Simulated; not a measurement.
**GaP− (quartet): one geometry, many settings**

What do other methods and options give for GaP− (quartet) at this geometry, and how long do they take?

Method: the settings change from run to run; program: unnamed code, Gaussian basis.

24 further runs of the same task are left out: 8 for a known fault of the program, 7 that didn't finish, 9 set aside as unsound or not needed.

## 1. What is computed

The geometry is a PBE0/def2-TZVPD stationary point (not a proven minimum). No spin-orbit coupling is included. The filled d shell of Ga may be among the frozen orbitals whatever the setting's name suggests; the logs give the count.

2 atoms, charge -1, spin multiplicity 4.

Atoms are counted from 1 here; the program's logs count them from 0.

Bond lengths: P1–Ga2 2.354 Å.

## 2. CASSCF(9,8)/cc-pVDZ

Input file in.yaml:

```yaml
crystal:
  periodic: [false, false, false]
  atoms:
    - {symbol: P, position_ang: [0.000000, 0.000000, 0.000000]}
    - {symbol: Ga, position_ang: [0.000000, 0.000000, 2.354100]}
basis:
  gaussian: {orbitals: cc-pVDZ}
total_charge: -1
magnetization: {spin_polarized: false, initial_magnetization: 3}
correlation: {active_space: {window: {electrons: 9, orbitals: 8}}}
```

Started as:

```
> dft run in.yaml --threads 1 --pin off --events-out ev --progress --plain --max-ram 2393MiB
```

Standard output:

```text
Functional definition: HF
  name "HF"
  cite "Fock, Z. Phys. 61, 126 (1930) doi:10.1007/BF01340294"
  parent pbe
  exchange = exact_x
  correlation = 0
516 factors; integrals over basis functions are off by at most 6.1e-4 eV
mean field evaluation 1: about -61602.4775 eV, gradient 9.7e0 eV
mean field evaluation 2: about -61602.5324 eV, gradient 9.7e0 eV
mean field evaluation 4: about -61603.3508 eV, gradient 1.2e0 eV
mean field evaluation 8: about -61603.3756 eV, gradient 8.4e-2 eV
mean field evaluation 16: about -61603.4294 eV, gradient 4.0e-1 eV
mean field evaluation 32: about -61603.6971 eV, gradient 1.7e-6 eV
mean field evaluation 64: about -61603.6850 eV, gradient 6.0e-1 eV
mean field evaluation 96: about -61602.8678 eV, gradient 9.3e0 eV
mean field evaluation 128: about -61603.3580 eV, gradient 9.3e-1 eV
mean field evaluation 160: about -61603.6300 eV, gradient 9.3e-1 eV
mean field -61603.81448140 eV, -2263.8984256263 hartree, gradient 6.4e-6 eV, S^2 3.750000; 13 other end points of the search recorded, 0 dependent functions left out
reference -61603.81448140 eV, -2263.8984256263 hartree; 25, 22 occupied and 20, 23 virtual orbitals, 516 factors
state -61604.99321273 eV, -2263.9417432038 hartree
Total energy: -61604.99321273 eV, -2263.9417432038 hartree
```

Run time: 7 s. Hardware: 1 thread of Arm Neoverse V2, shared host.

From the report: 1,568 determinants; active occupations 1.99, 1.94, 1.45, 1.45, 1.02, 0.55, 0.55, 0.03.

## 3. MP2 on ROHF/aug-cc-pVDZ

Input file in.yaml:

```yaml
crystal:
  periodic: [false, false, false]
  atoms:
    - {symbol: P, position_ang: [0.000000, 0.000000, 0.000000]}
    - {symbol: Ga, position_ang: [0.000000, 0.000000, 2.354100]}
basis:
  gaussian: {orbitals: aug-cc-pVDZ}
total_charge: -1
magnetization: {spin_polarized: false, initial_magnetization: 3}
correlation: {method: mp2, electrons: outside_noble_gas}
scf: {lower_state_search: off}
```

The command is unchanged.

Standard output, cut to the lines that bear on the results:

```text
Functional definition: HF
  name "HF"
  cite "Fock, Z. Phys. 61, 126 (1930) doi:10.1007/BF01340294"
  parent pbe
[...]
690 factors; integrals over basis functions are off by at most 6.2e-4 eV
[...]
mean field -61604.14358900 eV, -2263.9105201076 hartree, gradient 9.5e-7 eV, S^2 3.750000; 0 other end points of the search recorded, 0 dependent functions left out
19 core orbitals not correlated: weight in the atoms' cores, before any rotation towards them, 0.998 or more for the frozen orbitals, at most 0.002 for the correlated occupied ones
reference -61604.14358900 eV, -2263.9105201076 hartree; 6, 3 occupied and 38, 41 virtual orbitals, 690 factors
second order -3.98748866 eV of doubles, -0.13106724 eV of singles
Total energy: -61608.26214490 eV, -2264.0618742452 hartree
Checks for a lower state left out: stability, starts, cluster_reference, orbital_swaps, neighbouring_geometries, increment
```

Run time: 1.3 s. Hardware: 1 thread of Arm Neoverse V2, shared host.

## 4. CISD/aug-cc-pVDZ

in.yaml: that of step 3 with these lines changed.

```diff
@@ -9,3 +9,3 @@
 magnetization: {spin_polarized: false, initial_magnetization: 3}
-correlation: {method: mp2, electrons: outside_noble_gas}
+correlation: {active_space: {ras: {orbitals: [3, 3, 38], electrons: 9, max_holes: 2, max_particles: 2}, fixed_orbitals: true}}
 scf: {lower_state_search: off}
```

The command is unchanged.

Standard output, cut to the lines that bear on the results:

```text
Functional definition: HF
  name "HF"
  cite "Fock, Z. Phys. 61, 126 (1930) doi:10.1007/BF01340294"
  parent pbe
[...]
690 factors; integrals over basis functions are off by at most 6.2e-4 eV
[...]
mean field -61604.14358900 eV, -2263.9105201076 hartree, gradient 9.5e-7 eV, S^2 3.750000; 0 other end points of the search recorded, 0 dependent functions left out
reference -61604.14358900 eV, -2263.9105201076 hartree; 25, 22 occupied and 38, 41 virtual orbitals, 690 factors
state -61608.61196203 eV, -2264.0747297877 hartree
Total energy: -61608.61196203 eV, -2264.0747297877 hartree
Checks for a lower state left out: stability, starts, cluster_reference, orbital_swaps, neighbouring_geometries, increment
```

It took 6.5 s on 1 thread of Arm Neoverse V2, shared host.

From the report: 88,171 determinants.

## 5. CCSD on ROHF/6-31G*

Input file in.yaml:

```yaml
crystal:
  periodic: [false, false, false]
  atoms:
    - {symbol: P, position_ang: [0.000000, 0.000000, 0.000000]}
    - {symbol: Ga, position_ang: [0.000000, 0.000000, 2.354100]}
basis:
  gaussian: {orbitals: "6-31G*"}
total_charge: -1
magnetization: {spin_polarized: false, initial_magnetization: 3}
correlation: {method: ccsd, electrons: outside_noble_gas, diis_vectors: 1}
accuracy: high
output: {forces: true}
```

Launched as before.

Standard output, cut to the lines that bear on the results:

```text
Functional definition: HF
  name "HF"
  cite "Fock, Z. Phys. 61, 126 (1930) doi:10.1007/BF01340294"
  parent pbe
[...]
859 factors; integrals over basis functions are off by at most 4.8e-9 eV
[...]
mean field -61596.76041058 eV, -2263.6391933052 hartree, gradient 2.0e-9 eV, S^2 3.750000; 18 other end points of the search recorded, 0 dependent functions left out
[...]
determinant -61596.76041058 eV, -2263.6391933052 hartree, with singles and doubles -61600.75214887 eV, -2263.7858869815 hartree
determinant -61596.59846640 eV, -2263.6332419662 hartree, with singles and doubles -61600.84359691 eV, -2263.7892476351 hartree
determinant -61596.28955847 eV, -2263.6218898093 hartree, with singles and doubles -61600.49305621 eV, -2263.7763655018 hartree
determinant -61594.58528174 eV, -2263.5592587946 hartree, with singles and doubles -61598.73830505 eV, -2263.7118795863 hartree
[...]
determinant -61596.28955847 eV, -2263.6218898093 hartree, with singles and doubles -61600.49458555 eV, -2263.7764217039 hartree
19 core orbitals not correlated: weight in the atoms' cores, before any rotation towards them, 0.998 or more for the frozen orbitals, at most 0.002 for the correlated occupied ones
reference -61596.59846640 eV, -2263.6332419662 hartree; 6, 3 occupied and 29, 32 virtual orbitals, 859 factors
second order -3.42933296 eV of doubles, -0.11379541 eV of singles
cycle   1  -4.25001871 eV  change    1.6e-6 eV  update   3.1e-6
[...]
cycle  25  -4.25001587 eV  change   4.0e-11 eV  update  7.4e-10
WARN: the results are in doubt because among natural orbitals full CI differs from the method by -0.106 eV
[...]
Total energy: -61600.84848227 eV, -2263.7894271686 hartree
Atom 0 at     0.000000     0.000000     0.000000 Å, force     0.000000    -0.000000    -0.376665 eV/Å
Atom 1 at     0.000000     0.000000     2.354100 Å, force    -0.000000     0.000000     0.376665 eV/Å
Dipole moment:     0.000000     0.000000     0.146152 e Å
In doubt: among natural orbitals full CI differs from the method by -0.106 eV
```

Wall time 24 s (1 thread of Arm Neoverse V2, shared host).

From the report: correlation -4.2500 eV; T1 0.038; largest double amplitude 0.10. The program marks this result as in doubt; its last lines say why.

## 6. BCCD(T) on ROHF/aug-cc-pVDZ

Input file in.yaml:

```yaml
crystal:
  periodic: [false, false, false]
  atoms:
    - {symbol: P, position_ang: [0.000000, 0.000000, 0.000000]}
    - {symbol: Ga, position_ang: [0.000000, 0.000000, 2.354100]}
basis:
  gaussian: {orbitals: aug-cc-pVDZ}
total_charge: -1
magnetization: {spin_polarized: false, initial_magnetization: 3}
correlation: {method: bccd_t, electrons: outside_noble_gas}
scf: {lower_state_search: light}
output: {forces: true}
```

The command is unchanged.

Standard output, cut to the lines that bear on the results:

```text
Functional definition: HF
  name "HF"
  cite "Fock, Z. Phys. 61, 126 (1930) doi:10.1007/BF01340294"
  parent pbe
[...]
690 factors; integrals over basis functions are off by at most 6.2e-4 eV
[...]
mean field -61604.31579536 eV, -2263.9168485745 hartree, gradient 1.5e-6 eV, S^2 3.750000; 32 other end points of the search recorded, 0 dependent functions left out
[...]
determinant -61604.31579536 eV, -2263.9168485745 hartree, with singles and doubles -61608.83173834 eV, -2264.0828064181 hartree
determinant -61604.14358900 eV, -2263.9105201076 hartree, with singles and doubles -61608.94072355 eV, -2264.0868115505 hartree
determinant -61603.89151101 eV, -2263.9012564123 hartree, with singles and doubles -61608.68723780 eV, -2264.0774961212 hartree
determinant -61603.74001813 eV, -2263.8956891514 hartree, with singles and doubles -61608.15901765 eV, -2264.0580843886 hartree
[...]
determinant -61603.89151101 eV, -2263.9012564123 hartree, with singles and doubles -61608.68769428 eV, -2264.0775128965 hartree
[...]
19 core orbitals not correlated: weight in the atoms' cores, before any rotation towards them, 0.998 or more for the frozen orbitals, at most 0.002 for the correlated occupied ones
reference -61604.14358900 eV, -2263.9105201076 hartree; 6, 3 occupied and 38, 41 virtual orbitals, 690 factors
second order -3.98748866 eV of doubles, -0.13106724 eV of singles
cycle   1  -4.79417082 eV  change    4.5e-3 eV  update   1.3e-2
[...]
cycle  18  -4.79280303 eV  change   -7.5e-8 eV  update   1.4e-7
perturbative correction -0.25559664 eV, -0.0093930033 hartree
[...]
Total energy: -61609.19198867 eV, -2264.0960453736 hartree
Atom 0 at     0.000000     0.000000     0.000000 Å, force     0.000000    -0.000000    -0.501704 eV/Å
Atom 1 at     0.000000     0.000000     2.354100 Å, force    -0.000000     0.000000     0.501704 eV/Å
Dipole moment:     0.000000    -0.000000     0.117156 e Å
```

It took 54 s on 1 thread of Arm Neoverse V2, shared host; peak memory 0.28 GiB.

From the report: correlation -5.0484 eV; largest double amplitude 0.05.

## 7. NEVPT2(3,5)/def2-mTZVP

Input file in.yaml:

```yaml
crystal:
  periodic: [false, false, false]
  atoms:
    - {symbol: P, position_ang: [0.000000, 0.000000, 0.000000]}
    - {symbol: Ga, position_ang: [0.000000, 0.000000, 2.354100]}
basis:
  gaussian: {orbitals: def2-mTZVP}
total_charge: -1
magnetization: {spin_polarized: false, initial_magnetization: 3}
hamiltonian: {pseudopotentials: {relativity: none}}
correlation: {method: sc_nevpt2, electrons: outside_noble_gas, active_space: {window: {electrons: 3, orbitals: 5}}}
accuracy: high
```

Same command.

Standard output, cut to the lines that bear on the results:

```text
Functional definition: HF
  name "HF"
  cite "Fock, Z. Phys. 61, 126 (1930) doi:10.1007/BF01340294"
  parent pbe
[...]
903 factors; integrals over basis functions are off by at most 4.3e-9 eV
[...]
mean field -61604.73266380 eV, -2263.9321682071 hartree, gradient 1.1e-8 eV, S^2 3.750000; 14 other end points of the search recorded, 0 dependent functions left out
reference -61604.73266380 eV, -2263.9321682071 hartree; 25, 22 occupied and 33, 36 virtual orbitals, 903 factors
state -61604.80973647 eV, -2263.9350005756 hartree
state -61604.80973647 eV, -2263.9350005756 hartree; corrected -61608.13779210 eV, -2264.0573043641 hartree
state -61604.73572052 eV, -2263.9322805396 hartree
state -61604.73572052 eV, -2263.9322805396 hartree; corrected -61608.29093543 eV, -2264.0629322774 hartree
state -61604.73572052 eV, -2263.9322805396 hartree; corrected -61608.29093543 eV, -2264.0629322774 hartree
state -61604.73658336 eV, -2263.9323122483 hartree
state -61604.73658336 eV, -2263.9323122483 hartree; corrected -61608.38980296 eV, -2264.0665655925 hartree
state -61604.73658336 eV, -2263.9323122483 hartree; corrected -61608.38980296 eV, -2264.0665655925 hartree
the orbitals are reached from a further start. From the first start the search ends at -61604.80973647 eV, -2263.9350005756 hartree
WARN: the results are in doubt because another end's mean lies 0.073 eV lower, and its corrected mean 0.252 eV higher
Total energy: -61608.38980296 eV, -2264.0665655925 hartree
In doubt: another end's mean lies 0.073 eV lower, and its corrected mean 0.252 eV higher
```

Run time: 27 s. Hardware: 1 thread of Arm Neoverse V2, shared host.

From the report: 6 determinants; active occupations 1.00, 1.00, 1.00, 0.00, 0.00. Mind the lines of doubt at the end of the log.

## 8. HF/6-31G

Input file in.yaml:

```yaml
crystal:
  periodic: [false, false, false]
  atoms:
    - {symbol: P, position_ang: [0.000000, 0.000000, 0.000000]}
    - {symbol: Ga, position_ang: [0.000000, 0.000000, 2.354100]}
basis:
  gaussian: {orbitals: 6-31G, fitting: {mean_field: def2-universal-jkfit}}
total_charge: -1
magnetization: {spin_polarized: true, initial_magnetization: 3}
hamiltonian: {xc: hf, pseudopotentials: {relativity: none}}
output: {forces: true, orbitals: {seedname: orbitals}}
```

The command is unchanged.

Standard output, cut to the lines that bear on the results:

```text
Functional definition: HF
  name "HF"
  cite "Fock, Z. Phys. 61, 126 (1930) doi:10.1007/BF01340294"
  parent pbe
[...]
394 factors; integrals over basis functions are off by at most 1.1e-3 eV
[...]
mean field -61595.23854313 eV, -2263.5832657079 hartree, gradient 1.2e-7 eV, S^2 3.841884; 11 other end points of the search recorded, 0 dependent functions left out
[...]
reference -61595.23854313 eV, -2263.5832657079 hartree; 25, 22 occupied and 17, 20 virtual orbitals, 394 factors
Total energy: -61595.23854313 eV, -2263.5832657079 hartree
Atom 0 at     0.000000     0.000000     0.000000 Å, force    -0.000000    -0.000000    -2.599852 eV/Å
Atom 1 at     0.000000     0.000000     2.354100 Å, force     0.000000     0.000000     2.599852 eV/Å
Dipole moment:     0.158883     0.000000    -0.148548 e Å
```

It took 3.5 s on 1 thread of Arm Neoverse V2, shared host.

From the report: ⟨S²⟩ of the determinant 3.842 (pure quartet: 3.75).

## 9. CASSCF(7,5)/STO-3G

Input file in.yaml:

```yaml
crystal:
  periodic: [false, false, false]
  atoms:
    - {symbol: P, position_ang: [0.000000, 0.000000, 0.000000]}
    - {symbol: Ga, position_ang: [0.000000, 0.000000, 2.354100]}
basis:
  gaussian: {orbitals: STO-3G}
total_charge: -1
magnetization: {spin_polarized: false, initial_magnetization: 3}
correlation: {active_space: {window: {electrons: 7, orbitals: 5}}}
output: {forces: true}
```

The command is unchanged.

Standard output, cut to the lines that bear on the results:

```text
Functional definition: HF
  name "HF"
  cite "Fock, Z. Phys. 61, 126 (1930) doi:10.1007/BF01340294"
  parent pbe
[...]
265 factors; integrals over basis functions are off by at most 1.4e-5 eV
[...]
mean field -60891.50425006 eV, -2237.7215074456 hartree, gradient 2.1e-6 eV, S^2 3.750000; 23 other end points of the search recorded, 0 dependent functions left out
reference -60891.50425006 eV, -2237.7215074456 hartree; 25, 22 occupied and 2, 5 virtual orbitals, 265 factors
state -60891.51466495 eV, -2237.7218901858 hartree
[...]
Total energy: -60891.51466495 eV, -2237.7218901858 hartree
Atom 0 at     0.000000     0.000000     0.000000 Å, force    -0.000000    -0.000000     3.057489 eV/Å
Atom 1 at     0.000000     0.000000     2.354100 Å, force     0.000000     0.000000    -3.057489 eV/Å
Dipole moment:    -0.000000    -0.000000    -0.458198 e Å
```

Wall time 15 s (1 thread of Arm Neoverse V2, shared host).

From the report: 10 determinants; active occupations 2.00, 2.00, 1.00, 1.00, 1.00.

## 10. BCCD on UHF/aug-cc-pVDZ

Input file in.yaml:

```yaml
crystal:
  periodic: [false, false, false]
  atoms:
    - {symbol: P, position_ang: [0.000000, 0.000000, 0.000000]}
    - {symbol: Ga, position_ang: [0.000000, 0.000000, 2.354100]}
basis:
  gaussian: {orbitals: aug-cc-pVDZ}
total_charge: -1
magnetization: {spin_polarized: true, initial_magnetization: 3}
correlation: {method: bccd, electrons: outside_noble_gas}
output: {forces: true}
```

Same command.

Standard output, cut to the lines that bear on the results:

```text
Functional definition: HF
  name "HF"
  cite "Fock, Z. Phys. 61, 126 (1930) doi:10.1007/BF01340294"
  parent pbe
[...]
690 factors; integrals over basis functions are off by at most 6.2e-4 eV
[...]
mean field -61604.51700059 eV, -2263.9242427302 hartree, gradient 9.4e-6 eV, S^2 3.839660; 44 other end points of the search recorded, 0 dependent functions left out
determinant -61604.51700059 eV, -2263.9242427302 hartree, with singles and doubles -61608.84005567 eV, -2264.0831120742 hartree
determinant -61604.51501851 eV, -2263.9241698902 hartree, with singles and doubles -61608.83988577 eV, -2264.0831058305 hartree
determinant -61604.38910078 eV, -2263.9195424991 hartree, with singles and doubles -61608.95742052 eV, -2264.0874251529 hartree
determinant -61604.11963557 eV, -2263.9096398352 hartree, with singles and doubles -61608.70294484 eV, -2264.0780733442 hartree
[...]
determinant -61604.38910078 eV, -2263.9195424991 hartree, with singles and doubles -61608.95916441 eV, -2264.0874892398 hartree
determinant -61604.11963557 eV, -2263.9096398352 hartree, with singles and doubles -61608.70378858 eV, -2264.0781043510 hartree
19 core orbitals not correlated: weight in the atoms' cores, before any rotation towards them, 0.998 or more for the frozen orbitals, at most 0.002 for the correlated occupied ones
reference -61604.38910066 eV, -2263.9195424946 hartree; 6, 3 occupied and 38, 41 virtual orbitals, 690 factors
second order -3.80889359 eV of doubles, -0.00000000 eV of singles
cycle   1  -4.55385066 eV  change    1.6e-2 eV  update   1.3e-2
[...]
cycle  20  -4.55349894 eV  change   -3.5e-7 eV  update   9.9e-7
[...]
Total energy: -61608.94259960 eV, -2264.0868804941 hartree
Atom 0 at     0.000000     0.000000     0.000000 Å, force    -0.000000     0.000000    -0.539613 eV/Å
Atom 1 at     0.000000     0.000000     2.354100 Å, force     0.000000    -0.000000     0.539613 eV/Å
Dipole moment:    -0.000001     0.000000     0.158527 e Å
```

Run time: 82 s. Hardware: 1 thread of Arm Neoverse V2, shared host; peak memory 0.25 GiB.

From the report: ⟨S²⟩ of the determinant 3.796 (pure quartet: 3.75); correlation -4.5535 eV; largest double amplitude 0.05.

## 11. All runs side by side

 † marks a result that the program doubts.

| level | correlated | functions | energy (eV) | time |
| --- | --- | --- | --- | --- |
| CASSCF(9,8)/cc-pVDZ |  | 45 | -61604.9932 | 7 s |
| MP2 on ROHF/aug-cc-pVDZ | outside noble gas | 63 | -61608.2621 | 1.3 s |
| CISD/aug-cc-pVDZ | outside noble gas | 63 | -61608.6120 | 6.5 s |
| CCSD on ROHF/6-31G* † | outside noble gas | 54 | -61600.8485 | 24 s |
| BCCD(T) on ROHF/aug-cc-pVDZ | outside noble gas | 63 | -61609.1920 | 54 s |
| NEVPT2(3,5)/def2-mTZVP † | outside noble gas | 58 | -61608.3898 | 27 s |
| HF/6-31G |  | 42 | -61595.2385 | 3.5 s |
| CASSCF(7,5)/STO-3G |  | 27 | -60891.5147 | 15 s |
| BCCD on UHF/aug-cc-pVDZ | outside noble gas | 63 | -61608.9426 | 82 s |

## 12. What came out

```
quantity                           value
    runs                               9
quickest  MP2 on ROHF/aug-cc-pVDZ, 1.3 s
 slowest   BCCD on UHF/aug-cc-pVDZ, 82 s
```

**Reading.** Total energies in different bases, with other cores or another treatment of relativity can't be set against each other. BCCD on UHF/aug-cc-pVDZ took 63 times as long as MP2 on ROHF/aug-cc-pVDZ; the jobs differ in more than the method.
